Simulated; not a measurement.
**LaH3 (Fm-3m): convergence test of the plane-wave cutoff**

How high a cutoff does LaH3 (Fm-3m) need? Aim: a convergence test of the plane-wave cutoff, for LaH3 (Fm-3m), run from a script.

Computed with the Python package of the program. Level of theory: DFT PBEsol, plane waves, PAW.

## Step 1: The system

Symmetry: Fm-3m, No. 225, cubic system. The conventional cell has a = 5.573 Å, b = 5.573 Å, c = 5.573 Å, α = 90.00°, β = 90.00°, γ = 90.00°. Around La (site symmetry m-3m) lie 8 H at 2.41 Å. H (site symmetry m-3m) is surrounded by 8 H at 2.41 Å. H (site symmetry -43m) has 4 La at 2.41 Å and 4 H at 2.41 Å in its first shell of neighbours.

No structure file is read: the coordinates are typed or built in the script.

## Step 2: Script

Input file ecut.py:

```python
"""Cutoff test for LaH3."""

import dft as az
from ase import Atoms
from tabulate import tabulate

atoms = Atoms(
    ["La", "H", "H", "H"],
    scaled_positions=[
        [0.0, 0.0, 0.0],
        [0.5, 0.5, 0.5],
        [0.75, 0.75, 0.75],
        [0.25, 0.25, 0.25],
    ],
    cell=[
        [0.0, 2.786479, 2.786479],
        [2.786479, 0.0, 2.786479],
        [2.786479, 2.786479, 0.0],
    ],
    pbc=True,
)
system = az.Crystal.from_ase(atoms)

setup = (
    system.calculation()
    .functional("pbesol")
    .occupations("fermi_dirac", width=0.1)
    .kpoints(8, 8, 8)
    .stress()
)

rows = []
for value in [250, 325, 400, 475]:
    r = setup.basis(value).run().report
    rows.append((value, r["free_energy_ev"] / len(r["lattice"]["sites"]), r["n_iterations"], sum(r["stress_gpa"][i][i] for i in range(3)) / 3, r["n_pw"]))

print(tabulate(rows, headers=["cutoff (eV)", "F/atom (eV)", "iterations", "P (GPa)", "plane waves"], floatfmt=".4f", tablefmt="plain"))

# the last row is the reference
for row in rows[:-1]:
    shift = 1000 * (row[1] - rows[-1][1])
    print(f"{row[0]}: {shift:+.2f} meV/atom" + ("  (within 2 meV)" if abs(shift) < 2 else ""))
```

## Step 3: The input behind the calls

The package turns the script's settings into the engine's input (first run):

```yaml
crystal:
  lattice:
    - [0.0, 2.786479, 2.786479]
    - [2.786479, 0.0, 2.786479]
    - [2.786479, 2.786479, 0.0]
  atoms:
    - { symbol: La, position: [0.0, 0.0, 0.0] }
    - { symbol: H, position: [0.5, 0.5, 0.5] }
    - { symbol: H, position: [0.75, 0.75, 0.75] }
    - { symbol: H, position: [0.25, 0.25, 0.25] }
basis:
  ecutwfc: 250.0
kpoints:
  mp_grid:
    grid: [8, 8, 8]
hamiltonian:
  xc: pbesol
scf:
  occupations:
    method: fermi_dirac
    width: 0.1
output:
  stress: true
```

## Step 4: The run

The run is started by

```sh
$ python ecut.py
```

The log of the run:

```text
DeckWarning: basis.ecutwfc = 250 eV is below the records' recommended 420 eV, and the density's cutoff is lower with it unless basis.ecutrho_ratio is high enough to keep the records' density cutoff: compare with a run at a higher cutoff
DeckWarning: basis.ecutwfc = 325 eV is below the records' recommended 420 eV, and the density's cutoff is lower with it unless basis.ecutrho_ratio is high enough to keep the records' density cutoff: compare with a run at a higher cutoff
DeckWarning: basis.ecutwfc = 400 eV is below the records' recommended 420 eV, and the density's cutoff is lower with it unless basis.ecutrho_ratio is high enough to keep the records' density cutoff: compare with a run at a higher cutoff
  cutoff (eV)    F/atom (eV)    iterations    P (GPa)    plane waves
          250     -1552.5680             6    -2.7566            387
          325     -1552.6573             6    -3.0362            561
          400     -1552.6674             6    -3.0744            749
          475     -1552.6689             6    -3.0797            965
250: +100.93 meV/atom
325: +11.64 meV/atom
400: +1.50 meV/atom  (within 2 meV)
```

(Warnings from the package without file and line.)

It took 3.9 s on 1 thread of Arm Neoverse V2, shared host; peak memory 0.37 GiB.

## Step 5: What changed from run to run

The engine's inputs for the other runs:

Run 2, against run 1:

```diff
@@ -12 +12 @@
-  ecutwfc: 250.0
+  ecutwfc: 325.0
```

Run 3, against run 1:

```diff
@@ -12 +12 @@
-  ecutwfc: 250.0
+  ecutwfc: 400.0
```

Run 4, against run 1:

```diff
@@ -12 +12 @@
-  ecutwfc: 250.0
+  ecutwfc: 475.0
```

## Step 6: The engine's runs

One row for each of the 4 runs:

```tsv
run	cutoff (eV)	energy from run 4 (meV/atom)	pressure (GPa)	SCF cycles	CPU time (s)
1	250	100.93	-2.76	6	0.62
2	325	11.64	-3.04	6	0.6
3	400	1.50	-3.07	6	0.83
4	475	0.00	-3.08	6	0.97
```

Energies are free energies F = E - TS of the smeared occupations. 

## Step 7: Results

| quantity | value |
| --- | --- |
| runs compared | 4 |
| last run but one, from the last | +1.50 meV/atom |
| within 5 meV/atom of the last run from | 400 |

**Reading.** Runs 1, 2, 3: each has a cutoff under the recommended one; the sweep itself shows how far that matters. From 400 eV on it stays within 2 meV an atom of the value at 475 eV; the first row (250 eV) is off by 100.9 meV and the last but one by 1.50 meV. The energy falls steadily, as expected when plane waves are added. The pressure moves from -2.76 to -3.08 GPa (the program's stress holds a Pulay correction, so it settles early). What to keep in mind:
- For a metal this k-point mesh is coarse: on a finer one energies can move by several to tens of meV an atom and pressures by half a GPa or more, differences at one mesh by less.
- Pressure is positive in compression.
- This cell is a computed structure, which may not be the phase found in nature.
- Shifts are counted from the last row, which is itself no proven limit.
